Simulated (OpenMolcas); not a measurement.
**Dy²⁺ among point charges: CASSCF levels and susceptibility**

Aim: the splitting of the states of Dy²⁺ in the field of 6 point charges, its lowest levels with spin-orbit coupling and its magnetic susceptibility.

Program: OpenMolcas 26.06. Level of theory: state-averaged CASSCF, spin-orbit coupling by RASSI with atomic mean-field integrals. These are calculated values, not measurements, unless marked.

### Step 1. Starting point

```
Species                           : Dy²⁺ (dysprosium, Z = 66, 64 electrons)
Basis                             : ANO-RCC-VDZP [7s6p4d2f1g], 68 functions
Scalar Hamiltonian                : DKH2, point nucleus
Inactive shells                   : 1s 2s 2p 3s 3p 3d 4s 4p 4d 5s 5p
Active space                      : 10 electrons in 7 orbitals (4f)
Some configurations of this space : 4f10
Orbitals                          : optimised for the highest spin of each parity, averaged over all roots
```

Outer shells as boxes (Hund's rule):

4f10
```
4f [↑↓][↑↓][↑↓][↑ ][↑ ][↑ ][↑ ]
```

The ion sits among 6 point charges of -1.5 e arranged as a trigonal antiprism (D3d), 2.68 Å from the ion, with a polar angle of 48.2° against the regular 54.74°.

The work runs as a chain of OpenMolcas steps in one folder; each step below is one input file. Labels, J, g values, rates, χT and fits are worked out afterwards by a script from the matrices that RASSI stores. The input lists half of the charges; inversion (Group=XYZ) makes the rest.

### Step 2. GATEWAY and SEWARD: basis and integrals

a.inp reads:

```
&GATEWAY
Coord
1

Dy 0.0 0.0 0.0
Basis=ANO-RCC-VDZP
Group=XYZ
NoMove
AngMom=0.0 0.0 0.0
AMFI
XField
3 Angstrom 0
0.000000 1.996857 1.787446 -1.500000
1.729329 -0.998429 1.787446 -1.500000
1.729329 0.998429 -1.787446 -1.500000
&SEWARD
```

Log:

```text
Basis set label: DY.ANO-RCC...7S6P4D2F1G.

      Electronic valence basis set:
      ------------------
      Associated Effective Charge  66.000000 au
      Associated Actual Charge     66.000000 au
      Nuclear Model: Point charge

      Shell  nPrim  nBasis  Cartesian Spherical Contaminant
         s      25       7        X
         p      22       6        X
         d      15       4                 X
         f      11       2                 X
         g       4       1                 X
                  Relativistic Douglas-Kroll-Hess integrals:
                    - DKH order of Hamiltonian: 2
                    - DKH order of Properties : 0
                  Atomic mean-field integrals
```

### Step 3. CASSCF: quintets of even parity, 35 roots

a.inp reads:

```
&RASSCF
FileOrb=start.orb
Symmetry=1
Spin=5
nActEl=10 0 0
Inactive=15 12
Ras2=0 7
CIRoot=35 35 1
SDav=35
CIMx=300
Iter=120 100
PrWF=0.3
OrbListing=Nothing
MaxOrb=0
>>> COPY $Project.JobIph JOB001
```

start.orb holds the contracted functions of the basis, ordered by shell, or the orbitals of the step before.

Log, shortened:

```text
[...]
      Number of active orbitals                  7
[...]
      Spin quantum number                      2.0
[...]
      Active orbitals                            0   7
[...]
      Number of CSFs                            35
      Number of root(s) required                35
[...]
      Convergence after 10 iterations
[...]
      Natural orbitals and occupation numbers for root  1
      sym 2:   1.471128   1.657006   1.342994   1.000000   1.342994   1.657006   1.528872
      Natural orbitals and occupation numbers for root  2
      sym 2:   1.517330   1.648391   1.351511   1.001305   1.351512   1.648392   1.481558
      Natural orbitals and occupation numbers for root  3
      sym 2:   1.484488   1.482887   1.019916   1.970217   1.019821   1.516115   1.506555
::    RASSCF root number  1 Total energy: -12149.32891630
::    RASSCF root number  2 Total energy: -12149.32891373
::    RASSCF root number  3 Total energy: -12149.32866554
[...]
::    RASSCF root number 27 Total energy: -12149.20989040
::    RASSCF root number 28 Total energy: -12149.20989040
::    RASSCF root number 29 Total energy: -12149.20970098
::    RASSCF root number 30 Total energy: -12149.20928732
```

### Step 4. Reference wave functions, triplets of even parity, 162 roots

a.inp reads:

```
&RASSCF
FileOrb=start.orb
Symmetry=1
Spin=3
nActEl=10 0 0
Inactive=15 12
Ras2=0 7
CIRoot=162 162 1
SDav=210
CIMx=300
Iter=120 100
PrWF=0.3
OrbListing=Nothing
MaxOrb=0
CIOnly
>>> COPY $Project.JobIph JOB002
```

Log, shortened:

```text
[...]
      Number of active orbitals                  7
[...]
      Spin quantum number                      1.0
[...]
      Active orbitals                            0   7
[...]
      Number of CSFs                           210
      Number of root(s) required               162
[...]
      Natural orbitals and occupation numbers for root  1
      sym 2:   1.474096   1.406695   1.430961   1.415155   1.430961   1.406695   1.435437
      Natural orbitals and occupation numbers for root  2
      sym 2:   1.468850   1.399263   1.433967   1.403397   1.427191   1.411986   1.455346
      Natural orbitals and occupation numbers for root  3
      sym 2:   1.470203   1.401642   1.433338   1.413128   1.408259   1.415820   1.457610
::    RASSCF root number  1 Total energy: -12149.23939863
::    RASSCF root number  2 Total energy: -12149.23939329
::    RASSCF root number  3 Total energy: -12149.23939329
[...]
::    RASSCF root number 27 Total energy: -12149.20560116
::    RASSCF root number 28 Total energy: -12149.20560116
::    RASSCF root number 29 Total energy: -12149.20514919
::    RASSCF root number 30 Total energy: -12149.20514510
```

CIOnly: the orbitals of an earlier block are kept, and only the CI is solved.

### Step 5. Reference wave functions, singlets of even parity, 162 roots

a.inp reads:

```
&RASSCF
FileOrb=start.orb
Symmetry=1
Spin=1
nActEl=10 0 0
Inactive=15 12
Ras2=0 7
CIRoot=162 162 1
SDav=196
CIMx=300
Iter=120 100
PrWF=0.3
OrbListing=Nothing
MaxOrb=0
CIOnly
>>> COPY $Project.JobIph JOB003
```

Log, shortened:

```text
[...]
      Number of active orbitals                  7
[...]
      Spin quantum number                      0.0
[...]
      Active orbitals                            0   7
[...]
      Number of CSFs                           196
      Number of root(s) required               162
[...]
      Natural orbitals and occupation numbers for root  1
      sym 2:   1.581089   1.581699   1.310285   1.042791   1.581703   1.310285   1.592149
      Natural orbitals and occupation numbers for root  2
      sym 2:   1.369507   1.538755   1.265046   1.105376   1.784043   1.339501   1.597772
      Natural orbitals and occupation numbers for root  3
      sym 2:   1.783064   1.522923   1.365556   1.105444   1.267088   1.344094   1.611831
::    RASSCF root number  1 Total energy: -12149.18615516
::    RASSCF root number  2 Total energy: -12149.18609692
::    RASSCF root number  3 Total energy: -12149.18609692
[...]
::    RASSCF root number 27 Total energy: -12149.15611357
::    RASSCF root number 28 Total energy: -12149.15611357
::    RASSCF root number 29 Total energy: -12149.15506126
::    RASSCF root number 30 Total energy: -12149.15506126
```

CIOnly: the orbitals of an earlier block are kept, and only the CI is solved.

### Step 6. State interaction with spin-orbit coupling

a.inp reads:

```
&RASSI
NrOfJobIphs=3 32 106 31
1 2 3 4 5 6 7 8 9 10 11 12 13 14 15 16 17 18 19 20 21 22 23 24 25 26 27
28 29 30 31 32
1 2 3 4 5 6 7 8 9 10 11 12 13 14 15 16 17 18 19 20 21 22 23 24 25 26 27
28 29 30 31 32 33 34 35 36 37 38 39 40 41 42 43 44 45 46 47 48 49 50 51
52 53 54 55 56 57 58 59 60 61 62 63 64 65 66 67 68 69 70 71 72 73 74 75
76 77 78 79 80 81 82 83 84 85 86 87 88 89 90 91 92 93 94 95 96 97 98 99
100 101 102 103 104 105 106
1 2 3 4 5 6 7 8 9 10 11 12 13 14 15 16 17 18 19 20 21 22 23 24 25 26 27
28 29 30 31
IphNames
JOB001
JOB002
JOB003
EJob
SpinOrbit
DIPRint=1.0
SOCoupling=1000.0
Subsets=2
Property=9
'ANGMOM' 1 'ANGMOM' 2 'ANGMOM' 3 'MLTPL  1' 1 'MLTPL  1' 2 'MLTPL  1' 3
'AMFI' 1 'AMFI' 2 'AMFI' 3
SOProperty=3
'ANGMOM' 1 'ANGMOM' 2 'ANGMOM' 3
```

Log:

```text
SPIN-FREE ENERGIES:
  (Shifted by EMIN (a.u.) =     -12149.3289162995)

 SF State       Relative EMIN(au)   Rel lowest level(eV)    D:o, cm**(-1)      L_eff

     1             0.0000000000        0.0000000000              0.0000         6.0
     2             0.0000025707        0.0000699523              0.5642         6.0
     3             0.0002507601        0.0068235302             55.0355         6.0
     4             0.0002507601        0.0068235302             55.0355         6.0
     5             0.0006634658        0.0180538228            145.6139         6.0
     6             0.0006634658        0.0180538228            145.6139         6.0
     7             0.0011730657        0.0319207446            257.4582         6.0
     8             0.0012085272        0.0328856991            265.2411         6.0
     9             0.0015816660        0.0430393241            347.1356         6.0
    10             0.0015816660        0.0430393241            347.1356         6.0
    11             0.0018302060        0.0498024421            401.6838         6.0
    12             0.0018302068        0.0498024655            401.6840         6.0
    13             0.0019172676        0.0521715101            420.7916         6.0
    14             0.0746173407        2.0304412788          16376.6133         3.0
    15             0.0746781242        2.0320952805          16389.9538         3.0
    16             0.0746781261        2.0320953327          16389.9542         3.0
    17             0.0753755958        2.0510744496          16543.0311         3.0
    18             0.0753755958        2.0510744496          16543.0311         3.0
    19             0.0756812453        2.0593915985          16610.1134         0.0
    20             0.0774132868        2.1065228468          16990.2526         3.0
    21             0.0774314783        2.1070178628          16994.2451         3.0
    33             0.0895176707        2.4358999129          19646.8578         7.0
    34             0.0895230142        2.4360453179          19648.0305         7.0
    35             0.0895230142        2.4360453179          19648.0305         7.0
    36             0.0895384068        2.4364641719          19651.4088         7.0
    37             0.0895384068        2.4364641719          19651.4088         7.0
    38             0.0895505006        2.4367932603          19654.0631         7.0
    39             0.0896054103        2.4382874289          19666.1144         7.0
    40             0.0896242321        2.4387995953          19670.2453         7.0
    41             0.0896242321        2.4387995953          19670.2453         7.0
    42             0.0896738533        2.4401498594          19681.1359         7.0
    43             0.0896738533        2.4401498594          19681.1359         7.0
    44             0.0897698285        2.4427614762          19702.2000         7.0
    45             0.0897705938        2.4427823002          19702.3680         7.0
    46             0.0899320767        2.4471764760          19737.8094         7.0
    47             0.0899320767        2.4471764760          19737.8094         7.0
    48             0.1133123301        3.0833855819          24869.1819         5.0
    49             0.1133123301        3.0833855819          24869.1819         5.0
    50             0.1136739851        3.0932267141          24948.5560         5.0
    51             0.1136739851        3.0932267141          24948.5560         5.0
Eigenvalues of complex Hamiltonian:
   -----------------------------------
  (Shifted by EMIN (a.u.) =     -12149.3289162995)

 SO State       Relative EMIN(au)   Rel lowest level(eV)    D:o, cm**(-1)     J-value

     1            -0.0299690186        0.0000000000              0.0000         2.7
     2            -0.0299690186        0.0000000000              0.0000         2.7
     3            -0.0298212441        0.0040211489             32.4328         4.5
     4            -0.0298212441        0.0040211489             32.4328         4.5
     5            -0.0295799938        0.0105859050             85.3811         5.6
     6            -0.0295791939        0.0106076708             85.5566         5.6
     7            -0.0292503468        0.0195560570            157.7302         6.3
     8            -0.0292503468        0.0195560570            157.7302         6.3
     9            -0.0289401232        0.0279976703            225.8164         6.9
    10            -0.0289401232        0.0279976705            225.8164         6.9
    11            -0.0286818915        0.0350245142            282.4918         7.4
    12            -0.0286656155        0.0354674056            286.0639         7.4
    13            -0.0284675894        0.0408559722            329.5256         7.7
    14            -0.0284675894        0.0408559715            329.5256         7.7
    15            -0.0283372259        0.0444033433            358.1371         7.9
    16            -0.0283372251        0.0444033646            358.1373         7.9
    17            -0.0282925317        0.0456195343            367.9464         8.0
    18            -0.0105778410        0.5276608235           4255.8716         2.2
    19            -0.0105778410        0.5276608235           4255.8716         2.2
    20            -0.0103469450        0.5339438258           4306.5474         4.1
    21            -0.0103468555        0.5339462604           4306.5670         4.0
    22            -0.0100665565        0.5415735858           4368.0856         5.1
    23            -0.0100665565        0.5415735858           4368.0856         5.1
    24            -0.0097698052        0.5496485993           4433.2149         5.8
    25            -0.0097698052        0.5496486000           4433.2149         5.8
    26            -0.0095037709        0.5568877607           4491.6027         6.4
    27            -0.0094898830        0.5572656702           4494.6507         6.3
    28            -0.0092774666        0.5630458142           4541.2708         6.7
    29            -0.0092774666        0.5630458139           4541.2708         6.7
    30            -0.0091352752        0.5669150387           4572.4782         6.9
    31            -0.0091352745        0.5669150595           4572.4783         6.9
    32            -0.0090859804        0.5682564191           4583.2971         7.0
    33             0.0037622415        0.9178743497           7403.1559         2.0
    34             0.0037622644        0.9178749706           7403.1609         2.0
    35             0.0040678466        0.9261902858           7470.2284         3.7
    36             0.0040678466        0.9261902857           7470.2284         3.7
    37             0.0043906316        0.9349737146           7541.0716         4.6
    38             0.0043906316        0.9349737152           7541.0716         4.6
    39             0.0046791760        0.9428254071           7604.3997         5.3
    40             0.0047056053        0.9435445850           7610.2003         5.3
    41             0.0049456492        0.9500765128           7662.8839         5.7
Weights of the five most important spin-orbit-free states for each spin-orbit state.

 SO State  Total energy (au)           Spin-free states, spin, and weights
 -------------------------------------------------------------------------------------------------------
    1        -0.029969       2 2.0  0.4581    1 2.0  0.4574   46 1.0  0.0204   47 1.0  0.0204    6 2.0  0.0115
    2        -0.029969       2 2.0  0.4581    1 2.0  0.4574   47 1.0  0.0204   46 1.0  0.0204    5 2.0  0.0115
    3        -0.029821       4 2.0  0.3414    3 2.0  0.3414    1 2.0  0.1276    2 2.0  0.1273   44 1.0  0.0158
    4        -0.029821       3 2.0  0.3414    4 2.0  0.3414    1 2.0  0.1276    2 2.0  0.1273   44 1.0  0.0158
    5        -0.029580       5 2.0  0.2487    6 2.0  0.2487    3 2.0  0.1960    4 2.0  0.1960    1 2.0  0.0587
    6        -0.029579       6 2.0  0.2493    5 2.0  0.2493    4 2.0  0.1957    3 2.0  0.1957    2 2.0  0.0583
    7        -0.029250       6 2.0  0.2140    5 2.0  0.2140    8 2.0  0.1878    7 2.0  0.1876    4 2.0  0.0832
    8        -0.029250       5 2.0  0.2140    6 2.0  0.2140    8 2.0  0.1878    7 2.0  0.1876    3 2.0  0.0832
    9        -0.028940       7 2.0  0.2209    8 2.0  0.2176    6 2.0  0.1952   10 2.0  0.1292    9 2.0  0.1292
   10        -0.028940       7 2.0  0.2209    8 2.0  0.2176    5 2.0  0.1952    9 2.0  0.1292   10 2.0  0.1292
   11        -0.028682       7 2.0  0.2766   10 2.0  0.2077    9 2.0  0.2077   11 2.0  0.0859   12 2.0  0.0859
   12        -0.028666       8 2.0  0.2803    9 2.0  0.2098   10 2.0  0.2098   11 2.0  0.0850   12 2.0  0.0850
```

These steps: 61 s of run time, 1 thread, shared host.

States without spin-orbit coupling:

| state | degeneracy | E (cm-1) | free-ion L (%) |
| --- | --- | --- | --- |
| 5A2 | 1 | 0 | I (100) |
| 5A1 | 1 | 1 | I (100) |
| 5E | 2 | 55 | I (100) |
| 5E | 2 | 146 | I (100) |
| 5A2 | 1 | 257 | I (100) |
| 5A1 | 1 | 265 | I (100) |
| 5E | 2 | 347 | I (100) |
| 5E | 2 | 402 | I (100) |
| 5A1 | 1 | 421 | I (100) |
| 5A2 | 1 | 16377 | F (100) |
| 5E | 2 | 16390 | F (100) |
| 5E | 2 | 16543 | F (100) |
| 5A1 | 1 | 16610 | S (100) |
| 5A1 | 1 | 16990 | F (100) |
| 5A2 | 1 | 16994 | F (100) |
| 3A2 | 1 | 19647 | K (100) |
| 3E | 2 | 19648 | K (100) |
| 3E | 2 | 19651 | K (100) |
| 3A1 | 1 | 19654 | K (100) |
| 3A2 | 1 | 19666 | K (100) |
| 3E | 2 | 19670 | K (100) |
| 3E | 2 | 19681 | K (100) |
| triplet | 2 | 19702 | K (100) |
| 3E | 2 | 19738 | K (100) |

With spin-orbit coupling:

```json
{"E (cm-1)": "0.0", "Degeneracy": "2", "Label": "E", "2S+1": "5", "J": "8.00", "abs mJ (%)": "8 (95)", "g": "0.00 0.00 19.51"}
{"E (cm-1)": "32.4", "Degeneracy": "2", "Label": "E", "2S+1": "5", "J": "8.00", "abs mJ (%)": "7 (94)", "g": "0.00 0.00 16.99"}
{"E (cm-1)": "85.4", "Degeneracy": "1", "Label": "A2", "2S+1": "5", "J": "8.00", "abs mJ (%)": "6 (95)", "g": ""}
{"E (cm-1)": "85.6", "Degeneracy": "1", "Label": "A1", "2S+1": "5", "J": "8.00", "abs mJ (%)": "6 (95)", "g": ""}
{"E (cm-1)": "157.7", "Degeneracy": "2", "Label": "E", "2S+1": "5", "J": "8.00", "abs mJ (%)": "5 (91)", "g": "0.00 0.00 12.50"}
{"E (cm-1)": "225.8", "Degeneracy": "2", "Label": "E", "2S+1": "5", "J": "8.00", "abs mJ (%)": "4 (91)", "g": "0.00 0.00 10.09"}
{"E (cm-1)": "282.5", "Degeneracy": "1", "Label": "A2", "2S+1": "5", "J": "8.00", "abs mJ (%)": "3 (95)", "g": ""}
{"E (cm-1)": "286.1", "Degeneracy": "1", "Label": "A1", "2S+1": "5", "J": "8.00", "abs mJ (%)": "3 (91)", "g": ""}
{"E (cm-1)": "329.5", "Degeneracy": "2", "Label": "E", "2S+1": "5", "J": "8.00", "abs mJ (%)": "2 (94)", "g": "0.00 0.00 5.07"}
{"E (cm-1)": "358.1", "Degeneracy": "2", "Label": "E", "2S+1": "5", "J": "8.00", "abs mJ (%)": "1 (95)", "g": "0.00 0.00 2.54"}
{"E (cm-1)": "367.9", "Degeneracy": "1", "Label": "A1", "2S+1": "5", "J": "8.00", "abs mJ (%)": "0 (95)", "g": ""}
{"E (cm-1)": "4256", "Degeneracy": "2", "Label": "E", "2S+1": "5", "J": "7.00", "abs mJ (%)": "7 (99)", "g": "0.00 0.00 16.41"}
{"E (cm-1)": "4307", "Degeneracy": "2", "Label": "", "2S+1": "5", "J": "7.00", "abs mJ (%)": "6 (98)", "g": "0.00 0.00 13.99"}
{"E (cm-1)": "4368", "Degeneracy": "2", "Label": "E", "2S+1": "5", "J": "7.00", "abs mJ (%)": "5 (98)", "g": "0.00 0.00 11.57"}
{"E (cm-1)": "4433", "Degeneracy": "2", "Label": "E", "2S+1": "5", "J": "7.00", "abs mJ (%)": "4 (97)", "g": "0.00 0.00 9.24"}
{"E (cm-1)": "4492", "Degeneracy": "1", "Label": "A2", "2S+1": "5", "J": "7.00", "abs mJ (%)": "3 (93)", "g": ""}
{"E (cm-1)": "4495", "Degeneracy": "1", "Label": "A1", "2S+1": "5", "J": "7.00", "abs mJ (%)": "3 (98)", "g": ""}
{"E (cm-1)": "4541", "Degeneracy": "2", "Label": "E", "2S+1": "5", "J": "7.00", "abs mJ (%)": "2 (95)", "g": "0.00 0.00 4.61"}
{"E (cm-1)": "4572", "Degeneracy": "2", "Label": "E", "2S+1": "5", "J": "7.00", "abs mJ (%)": "1 (95)", "g": "0.00 0.00 2.31"}
{"E (cm-1)": "4583", "Degeneracy": "1", "Label": "A2", "2S+1": "5", "J": "7.00", "abs mJ (%)": "0 (95)", "g": ""}
{"E (cm-1)": "7403", "Degeneracy": "2", "Label": "", "2S+1": "5", "J": "6.00", "abs mJ (%)": "6 (100)", "g": "0.00 0.00 12.89"}
{"E (cm-1)": "7470", "Degeneracy": "2", "Label": "E", "2S+1": "5", "J": "6.00", "abs mJ (%)": "5 (99)", "g": "0.00 0.00 10.69"}
{"E (cm-1)": "7541", "Degeneracy": "2", "Label": "E", "2S+1": "5", "J": "6.00", "abs mJ (%)": "4 (98)", "g": "0.00 0.00 8.44"}
{"E (cm-1)": "7604", "Degeneracy": "1", "Label": "A1", "2S+1": "5", "J": "6.00", "abs mJ (%)": "3 (96)", "g": ""}
```

The table of states holds 24 of 108 computed; the rest, higher up, is left out. Principal g values are given for doublets only; a zero marks a field direction without first-order Zeeman splitting.

Powder χT (cm³ K/mol): 12.05 at 2 K, 12.29 at 5 K, 12.64 at 10 K, 13.06 at 20 K, 13.48 at 50 K, 13.71 at 100 K, 13.81 at 150 K, 13.87 at 200 K, 13.90 at 250 K, 13.92 at 300 K.

### Step 7. Results

| quantity | value |
| --- | --- |
| method | CASSCF |
| spin-free ground state | 5A2, 1-fold in its orbital part |
| first state of the same spin within the active space | 5A1 at 0.564 cm⁻¹ |
| lowest level | 2-fold E, g = 0.00, 0.00, 19.51 |
| next level | 32.4 cm⁻¹ |
| χT at 300 K | 13.92 cm³ K/mol |
| effective moment at 300 K | 10.55 μB |

The spin-free ground state (5A2) comes to 100 % from free-ion I terms and keeps the highest spin of the shell. The triplets, singlets rest on orbitals optimised for another spin in at least one step, which raises them against the optimised states. Not all states of the active space went into the spin-orbit step. High states of lower spin are left out of the spin-orbit mixing, and CASSCF puts spin-flip levels too high. Point charges carry no covalency, so the field is a model and not that of real ligands.

The OpenMolcas run behind this took 61 s (wall time) on one thread (processor not recorded).
